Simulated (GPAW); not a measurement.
Input of a GPAW 26.7.0 run:

run.py

```python
from ase import Atoms
from ase.calculators.mixing import SumCalculator
from ase.io import write
from ase.optimize import BFGS
from dftd3.ase import DFTD3
from gpaw import GPAW, PW

atoms = Atoms(['Ta', 'Ru'],
              cell=[[3.0070032, 0.02134365, 0.13669467],
                    [0.02134365, 3.07805199, 0.17507954],
                    [0.15173869, 0.19434804, 3.41224991]],
              scaled_positions=[[0.50032111, 0.49993825, 0.49952231],
                                [0.99967889, 0.00006175, 0.00047769]],
              pbc=True)

calc = GPAW(mode=PW(690),
            xc='RPBE',
            kpts={'size': (8, 7, 7), 'gamma': True},
            occupations={'name': 'fermi-dirac', 'width': 0.05},
            setups={'Ru': '8', 'Ta': '5'},
            nbands=-30,
            convergence={'density': 1e-05, 'energy': 1e-05},
            symmetry={'point_group': False},
            maxiter=75,
            txt='gpaw.txt')
atoms.calc = SumCalculator([calc, DFTD3(method='rpbe', damping='d3bj')])
opt = BFGS(atoms, trajectory='relax.traj', logfile='-')
done = opt.run(fmax=0.02, steps=40)
calc.write('gs.gpw')
write('result.traj', atoms)
print('Converged:', done)
print('Cell:', atoms.cell.cellpar().round(4))
print('Volume:', round(atoms.get_volume(), 4))
print(atoms.get_scaled_positions().round(5))
```

Potentials or basis: the program's PAW data sets (release 1.2.1) made for this functional, other valence, pw.

Command:

```sh
$ OMP_NUM_THREADS=1 python run.py
```

Q: Estimate the energy gained by relaxing.

A: 0.0 meV/atom.

Q: Predict the band gap on the k mesh.

A: None (metal or under the smearing width).

Forces on the atoms (eV/Å):
```
Ta  -0.001  0.007  0.001
Ru   0.001 -0.007 -0.001
```

Caveat: the real-space grid changes only in steps as the cell moves. The run has no spin-orbit coupling, so splittings on Ta are missing.

The RPBE+D3(BJ) relaxation behind this (2 atoms in its input) took 5 min of wall time on one thread of Arm Neoverse V1. The host was shared with other jobs.
